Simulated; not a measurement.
TePb2Se:

```xyz
4
Lattice="2.2471 1.2974 7.3350 -2.2471 1.2974 7.3350 0.0000 -2.5947 7.3350" Properties=species:S:1:pos:R:3 pbc="T T T"
Pb    0.0000    0.0000    5.6179
Pb    0.0000    0.0000   16.3871
Te    0.0000    0.0000   11.0025
Se    0.0000    0.0000    0.0000
```

The cell comes from a database or a generator and needn't be the stable form of this composition.

```yaml
Program: an electronic-structure code
Task: single point
Functional: PBEsol
Potentials_or_basis: built-in PAW
Cutoff: "420 eV (not typed: the program's choice for these potentials)"
k_mesh: 7 × 7 × 7
Occupations: fermi-dirac, width 0.05 eV
Spin: no spin polarisation
```

On this cell: pressure -1.8 GPa; largest force 0.021 eV/Å; band gap on the k mesh 0.58 eV, direct.

The same run follows on a disturbed copy (atoms moved at random, drawn with an rms of 0.05 Å):

```xyz
4
Lattice="2.2471 1.2974 7.3350 -2.2471 1.2974 7.3350 0.0000 -2.5947 7.3350" Properties=species:S:1:pos:R:3 pbc="T T T"
Pb   -0.0062    0.0115    5.6067
Pb    0.0476   -0.0634   16.4158
Te   -0.0030   -0.0274   11.0422
Se    0.0394    0.0179    0.0246
```

Question: What changes?

Answer: The energy moves by +2.8 meV/atom; pressure -1.7 GPa; largest force 0.181 eV/Å; band gap on the k mesh 0.57 eV, direct.

Forces in eV/Å, atoms in the order of the input:
```
Pb   0.043 -0.087  0.153
Pb  -0.053  0.064 -0.136
Te   0.079  0.094 -0.054
Se  -0.069 -0.071  0.037
```

Stress tensor (GPa, compression positive):
```
-1.84  0.04  0.03
 0.04 -1.68 -0.07
 0.03 -0.07 -1.68
```

Caveats: odd divisions of the mesh miss points on the zone boundary, where band edges often lie, so the gap on the mesh can be too wide; spin-orbit coupling is left out, which as a rule narrows the gap of such compounds by several tenths of an eV; the PAW data sets come from PBE, with cores solved anew for the run's functional, which leaves a small shift of forces and pressure.

A k mesh can miss the band edges.

Run times: of two timed runs behind this (PBEsol single point; inputs of 4 atoms), the shorter took 7.9 s of wall time and the longer 47 s, on one thread of Intel Xeon at 2.3 GHz. Launch command: `dft run input.yaml --threads 1 --pin off --max-ram 3584MiB --backend cpu --events-out ev --progress --plain --runs-dir out`. The hosts were shared with other jobs. The program was a development build.
